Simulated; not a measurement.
# CH₄AlBO: one molecule under many settings, part 2 of 2

Gaussian basis; the settings change from run to run. The steps go on from the part before.

### Step 7. PBE/cc-pVDZ

Options: unrestricted orbitals, D4 dispersion, high accuracy.

Input file in.yaml:

```yaml
crystal:
  periodic: [false, false, false]
  atoms:
    - {symbol: C, position_ang: [-0.851549, 1.280052, -0.430709]}
    - {symbol: Al, position_ang: [-0.025327, -0.472062, -0.276855]}
    - {symbol: B, position_ang: [1.119021, -1.965061, 0.388352]}
    - {symbol: O, position_ang: [1.186756, -0.803407, 1.033534]}
    - {symbol: H, position_ang: [-1.558424, 1.348049, -1.259097]}
    - {symbol: H, position_ang: [-1.381543, 1.520569, 0.496055]}
    - {symbol: H, position_ang: [-0.078287, 2.041239, -0.573149]}
    - {symbol: H, position_ang: [1.681352, -3.006477, 0.565970]}
basis:
  gaussian: {orbitals: cc-pVDZ}
magnetization: {spin_polarized: true, initial_magnetization: 0}
hamiltonian: {xc: {name: PBE}, dispersion: d4}
accuracy: high
```

On the command line:

```console
$ dft run in.yaml --threads 2 --pin off --events-out ev --progress --plain --max-ram 4352MiB
```

What it wrote:

```text
Functional definition: PBE
  name "PBE"
  cite "Perdew, Burke & Ernzerhof, Phys. Rev. Lett. 77, 3865 (1996) doi:10.1103/PhysRevLett.77.3865"
  parent pbe
  parameter kappa = 0.804
  parameter beta = 0.06672455060314922
  exchange = pbe_x(kappa = kappa, mu = beta*pi^2/3)
  correlation = pbe_c(beta = beta)
1836 factors; integrals over basis functions are off by at most 4.0e-9 eV
mean field evaluation 1: about -10400.3022 eV, gradient 5.5e1 eV
mean field evaluation 2: about -10323.8047 eV, gradient 1.3e2 eV
mean field evaluation 4: about -10413.8762 eV, gradient 1.1e1 eV
mean field evaluation 8: about -10414.4301 eV, gradient 5.4e-1 eV
mean field evaluation 16: about -10414.4267 eV, gradient 1.2e-5 eV
mean field -10414.42669984 eV, -382.7231220670 hartree, gradient 1.2e-8 eV, S^2 0.000000; 0 other end points of the search recorded, 0 dependent functions left out
reference -10414.42670359 eV, -382.7231222049 hartree; 18, 18 occupied and 62, 62 virtual orbitals, 1836 factors
Total energy: -10414.54688306 eV, -382.7275387192 hartree
```

It took 4.7 s on 2 threads of Arm Neoverse V1, shared host.

⟨S²⟩ 0.000.

### Step 8. revPBE/def2-SVP

Options: atoms shaken by 0.15 Å.

Input file in.yaml:

```yaml
crystal:
  periodic: [false, false, false]
  atoms:
    - {symbol: C, position_ang: [-0.926573, 1.182319, -0.847458]}
    - {symbol: Al, position_ang: [0.052466, -0.370945, -0.243382]}
    - {symbol: B, position_ang: [1.392289, -2.081296, 0.673380]}
    - {symbol: O, position_ang: [1.341818, -0.781952, 1.150567]}
    - {symbol: H, position_ang: [-1.715147, 1.313096, -1.248499]}
    - {symbol: H, position_ang: [-1.504450, 1.173511, 0.259712]}
    - {symbol: H, position_ang: [-0.026371, 2.152937, -0.681962]}
    - {symbol: H, position_ang: [1.615165, -2.924988, 0.595168]}
basis:
  gaussian: {orbitals: def2-SVP}
hamiltonian: {xc: {name: revPBE}}
output: {forces: true}
```

The command is unchanged.

What it wrote:

```text
Functional definition: revPBE
  name "revPBE"
  cite "Zhang & Yang, Phys. Rev. Lett. 80, 890 (1998) doi:10.1103/PhysRevLett.80.890"
  cite "Perdew, Burke & Ernzerhof, Phys. Rev. Lett. 77, 3865 (1996) doi:10.1103/PhysRevLett.77.3865"
  parameter kappa = 1.245
  parameter beta = 0.06672455060314922
  exchange = pbe_x(kappa = kappa, mu = beta*pi^2/3)
  correlation = pbe_c(beta = beta)
880 factors; their error is unknown
mean field evaluation 1: about -10394.4701 eV, gradient 7.7e1 eV
mean field evaluation 2: about -10309.0783 eV, gradient 1.9e2 eV
mean field evaluation 4: about -10408.3717 eV, gradient 2.3e1 eV
mean field evaluation 8: about -10409.7299 eV, gradient 3.0e-1 eV
mean field evaluation 16: about -10409.6911 eV, gradient 8.4e-5 eV
mean field -10409.69111360 eV, -382.5490924826 hartree, gradient 1.6e-5 eV, S^2 0.000000; 0 other end points of the search recorded, 0 dependent functions left out
the calculation of the forces begins
reference -10409.69116289 eV, -382.5490942940 hartree; 18, 18 occupied and 62, 62 virtual orbitals, 880 factors
Total energy: -10409.69116289 eV, -382.5490942940 hartree
Atom 0 at    -0.926573     1.182319    -0.847458 Å, force    12.916582     0.681649    10.462533 eV/Å
Atom 1 at     0.052466    -0.370945    -0.243382 Å, force     0.730618    -3.111677    -0.435865 eV/Å
Atom 2 at     1.392289    -2.081296     0.673380 Å, force    -7.380850    22.306219     0.346193 eV/Å
Atom 3 at     1.341818    -0.781952     1.150567 Å, force     0.702529    -1.725190    -0.063282 eV/Å
Atom 4 at    -1.715147     1.313096    -1.248499 Å, force   -10.946949     2.126270    -7.471892 eV/Å
Atom 5 at    -1.504450     1.173511     0.259712 Å, force     1.410358     0.292922    -1.261791 eV/Å
Atom 6 at    -0.026371     2.152937    -0.681962 Å, force    -3.024053    -2.188179    -0.785667 eV/Å
Atom 7 at     1.615165    -2.924988     0.595168 Å, force     5.591765   -18.382014    -0.790229 eV/Å
Dipole moment:    -0.012207     0.215143     0.123142 e Å
```

Wall time 1 s (2 threads of Arm Neoverse V1, shared host).

Largest force 23.498 eV/Å, dipole 1.19 D.

### Step 9. wB97X/STO-3G

Input file in.yaml:

```yaml
crystal:
  periodic: [false, false, false]
  atoms:
    - {symbol: C, position_ang: [-0.851549, 1.280052, -0.430709]}
    - {symbol: Al, position_ang: [-0.025327, -0.472062, -0.276855]}
    - {symbol: B, position_ang: [1.119021, -1.965061, 0.388352]}
    - {symbol: O, position_ang: [1.186756, -0.803407, 1.033534]}
    - {symbol: H, position_ang: [-1.558424, 1.348049, -1.259097]}
    - {symbol: H, position_ang: [-1.381543, 1.520569, 0.496055]}
    - {symbol: H, position_ang: [-0.078287, 2.041239, -0.573149]}
    - {symbol: H, position_ang: [1.681352, -3.006477, 0.565970]}
basis:
  gaussian: {orbitals: STO-3G}
hamiltonian: {xc: {name: wB97X}}
```

Launched as before.

What it wrote:

```text
Functional definition: wB97X
  name "wB97X"
  cite "Chai & Head-Gordon, J. Chem. Phys. 128, 084106 (2008) doi:10.1063/1.2834918"
  cite "Becke, J. Chem. Phys. 107, 8554 (1997) doi:10.1063/1.475007"
  parameter omega = 0.3/bohr
  parameter cx = 0.157706
  parameter cx1 = 0.726479
  parameter cx2 = 1.04760
  parameter cx3 = -5.70635
  parameter cx4 = 13.2794
  parameter css1 = -4.33879
  parameter css2 = 18.2308
  parameter css3 = -31.7430
  parameter css4 = 17.2901
  parameter cos1 = 2.37031
  parameter cos2 = -11.3995
  parameter cos3 = 6.58405
  parameter cos4 = -3.78132
  # The coefficients of nought are those of the uniform gas.
  exchange = spin_sum(e_x_unif_sr(omega)*poly(b97_u_x, 1 - cx, cx1, cx2, cx3, cx4)) + cx*exact_x_sr(omega)
      + exact_x_lr(omega)
  correlation = spin_sum(e_c_pw_same_spin*poly(b97_u_same, 1, css1, css2, css3, css4))
      + integral(e_c_pw_opposite_spin*poly(b97_u_opposite, 1, cos1, cos2, cos3, cos4))
353 factors; integrals over basis functions are off by at most 8.4e-5 eV
147 factors; integrals over basis functions are off by at most 1.3e-6 eV
mean field evaluation 1: about -10288.9278 eV, gradient 3.1e1 eV
mean field evaluation 2: about -10287.7543 eV, gradient 4.5e1 eV
mean field evaluation 4: about -10292.6597 eV, gradient 9.3e-1 eV
mean field evaluation 8: about -10292.6013 eV, gradient 1.5e-2 eV
mean field -10292.60126856 eV, -378.2461200440 hartree, gradient 2.3e-5 eV, S^2 0.000000; 0 other end points of the search recorded, 0 dependent functions left out
reference -10292.60125009 eV, -378.2461193652 hartree; 18, 18 occupied and 10, 10 virtual orbitals, 353 factors
Total energy: -10292.60125009 eV, -378.2461193652 hartree
```

Run time: 1.2 s. Hardware: 2 threads of Arm Neoverse V1, shared host.

### Step 10. wB97X-V/ANO-RCC-VTZP

Options: multiplicity 3, coordinates scaled by 1.12.

Input file in.yaml:

```yaml
crystal:
  periodic: [false, false, false]
  atoms:
    - {symbol: C, position_ang: [-0.953734, 1.433658, -0.482394]}
    - {symbol: Al, position_ang: [-0.028366, -0.528710, -0.310078]}
    - {symbol: B, position_ang: [1.253303, -2.200868, 0.434955]}
    - {symbol: O, position_ang: [1.329167, -0.899816, 1.157558]}
    - {symbol: H, position_ang: [-1.745435, 1.509815, -1.410189]}
    - {symbol: H, position_ang: [-1.547328, 1.703037, 0.555581]}
    - {symbol: H, position_ang: [-0.087681, 2.286188, -0.641927]}
    - {symbol: H, position_ang: [1.883114, -3.367254, 0.633887]}
basis:
  gaussian: {orbitals: ANO-RCC-VTZP}
magnetization: {spin_polarized: true, initial_magnetization: 2}
hamiltonian: {xc: {name: wB97X-V}}
output: {forces: true}
```

The command is unchanged.

What it wrote:

```text
Functional definition: wB97X-V
  name "wB97X-V"
  cite "Mardirossian & Head-Gordon, Phys. Chem. Chem. Phys. 16, 9904 (2014) doi:10.1039/C3CP54374A"
  cite "Becke, J. Chem. Phys. 107, 8554 (1997) doi:10.1063/1.475007"
  cite "Vydrov & Van Voorhis, J. Chem. Phys. 133, 244103 (2010) doi:10.1063/1.3521275"
  parameter omega = 0.3/bohr
  parameter cx = 0.167
  parameter cx1 = 0.603
  parameter cx2 = 1.194
  parameter css0 = 0.556
  parameter css1 = -0.257
  parameter cos0 = 1.219
  parameter cos1 = -1.850
  parameter b = 6.0
  parameter c = 0.01
  exchange = spin_sum(e_x_unif_sr(omega)*poly(b97_u_x, 1 - cx, cx1, cx2)) + cx*exact_x_sr(omega) + exact_x_lr(omega)
  correlation = spin_sum(e_c_pw_same_spin*poly(b97_u_same, css0, css1))
      + integral(e_c_pw_opposite_spin*poly(b97_u_opposite, cos0, cos1)) + vv10(b, c)
1307 factors; their error is unknown
334 factors; integrals over basis functions are off by at most 1.4e-5 eV
mean field evaluation 1: about -10425.1916 eV, gradient 4.0e1 eV
mean field evaluation 2: about -10415.9002 eV, gradient 6.5e1 eV
mean field evaluation 4: about -10432.4775 eV, gradient 3.1e0 eV
mean field evaluation 8: about -10432.6022 eV, gradient 2.1e-1 eV
mean field evaluation 16: about -10432.5921 eV, gradient 1.2e-3 eV
mean field evaluation 32: about -10432.5921 eV, gradient 3.0e-5 eV
mean field -10432.59211588 eV, -383.3906887937 hartree, gradient 1.6e-5 eV, S^2 2.010222; 2 other end points of the search recorded, 0 dependent functions left out
the calculation of the forces begins
reference -10432.59211701 eV, -383.3906888353 hartree; 19, 17 occupied and 161, 163 virtual orbitals, 1307 factors
Total energy: -10432.59211701 eV, -383.3906888353 hartree
Relativity: scalar
Atom 0 at    -0.953734     1.433658    -0.482394 Å, force    -0.481594     1.919819     0.345372 eV/Å
Atom 1 at    -0.028366    -0.528710    -0.310078 Å, force    -0.470659     1.977748     0.388944 eV/Å
Atom 2 at     1.253303    -2.200868     0.434955 Å, force     2.490354     1.497545     3.746199 eV/Å
Atom 3 at     1.329167    -0.899816     1.157558 Å, force    -1.919164    -4.498742    -4.508953 eV/Å
Atom 4 at    -1.745435     1.509815    -1.410189 Å, force     2.075796    -0.344095     2.362212 eV/Å
Atom 5 at    -1.547328     1.703037     0.555581 Å, force     1.445866    -0.619609    -2.568095 eV/Å
Atom 6 at    -0.087681     2.286188    -0.641927 Å, force    -2.161539    -2.059838     0.390969 eV/Å
Atom 7 at     1.883114    -3.367254     0.633887 Å, force    -0.979061     2.127171    -0.156648 eV/Å
Dipole moment:    -0.048822    -0.179099    -0.146307 e Å
```

Run time: 66 s. Hardware: 2 threads of Arm Neoverse V1, shared host; peak memory 0.97 GiB.

Largest force 6.652 eV/Å, dipole 1.14 D, ⟨S²⟩ 2.010.

### Step 11. The runs in one table

| level | charge | multiplicity | geometry | functions | energy (eV) | time |
| --- | --- | --- | --- | --- | --- | --- |
| LC-wPBE/def2-mTZVP | 0 | 1 | relaxed | 96 | -10419.403 | 6 s |
| PBE0-DH/cc-pVTZ | 0 | 1 | relaxed | 180 | -10416.466 | 3 s |
| r2SCAN/def2-TZVPP | 0 | 1 | relaxed | 191 | -10422.040 | 9 s |
| B97M-V/6-31G* | 0 | 3 | relaxed | 72 | -10418.101 | 16 s |
| SVWN5/6-31++G** | 0 | 1 | scaled | 104 | -10359.976 | 1.2 s |
| PBE/cc-pVDZ | 0 | 1 | relaxed | 80 | -10414.547 | 4.7 s |
| revPBE/def2-SVP | 0 | 1 | shaken | 80 | -10409.691 | 1 s |
| wB97X/STO-3G | 0 | 1 | relaxed | 28 | -10292.601 | 1.2 s |
| wB97X-V/ANO-RCC-VTZP | 0 | 3 | scaled | 180 | -10432.592 | 66 s |

### Step 12. Outcome

This closing draws on all 2 parts.

| quantity | value |
| --- | --- |
| runs | 9 |
| quickest | revPBE/def2-SVP, 1 s |
| slowest | wB97X-V/ANO-RCC-VTZP, 66 s |
| spread of total energies, same state and geometry | 129.4 eV |
| dipole, same state and geometry | 2.03 to 2.35 D |

Run time spans a factor of 66, from revPBE/def2-SVP to wB97X-V/ANO-RCC-VTZP. The jobs differ in tasks and options as well as level. Total energies at one charge and spin differ by 129 eV between levels, so only differences within one level mean anything. At the PBE0-D4/def2-TZVP geometry and in the same state, runs without warnings or point charges leave forces up to 0.29 eV/Å (LC-wPBE/def2-mTZVP), against 23.5 eV/Å where the atoms were moved.
